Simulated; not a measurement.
HfB:

```
Hf B
1.0
     0.00000    2.31000    2.31000
     2.31000    0.00000    2.31000
     2.31000    2.31000    0.00000
Hf B
1 1
Direct
  0.50000 0.50000 0.50000
  0.00000 0.00000 0.00000
```

Program: an electronic-structure code. Alike in all runs: task band structure; potentials or basis built-in PAW; cell as given; cutoff (eV) 420; smearing fermi-dirac 0.05 eV.

Question: Order these runs on this cell by their pressure, lowest first.
A. level PBE; spin off; k mesh 10 × 10 × 10
B. level PBEsol; spin off; k mesh 10 × 10 × 10
C. level LDA; spin SOC, no magnetisation; k mesh 7 × 7 × 7

Answer: C (16.9 GPa), B (23.2 GPa), A (29.6 GPa).

Caveats: so large a pressure means that the cell lies far from this level's equilibrium, or that cutoff or potentials fall short (some runs); the PAW data sets come from PBE, with cores solved anew for the run's functional, which leaves a small shift of forces and pressure (some runs); the pressure on the cell as given is tens of GPa (some runs).

Wall times with 2 atoms in the input: PBE band structure, 1.6 s; PBEsol band structure, 1.6 s; LDA band structure with spin-orbit coupling, 9.1 s. They ran on 2 threads of Arm Neoverse V2. This isn't a like-for-like benchmark. The hosts were shared, and the program was a development build.
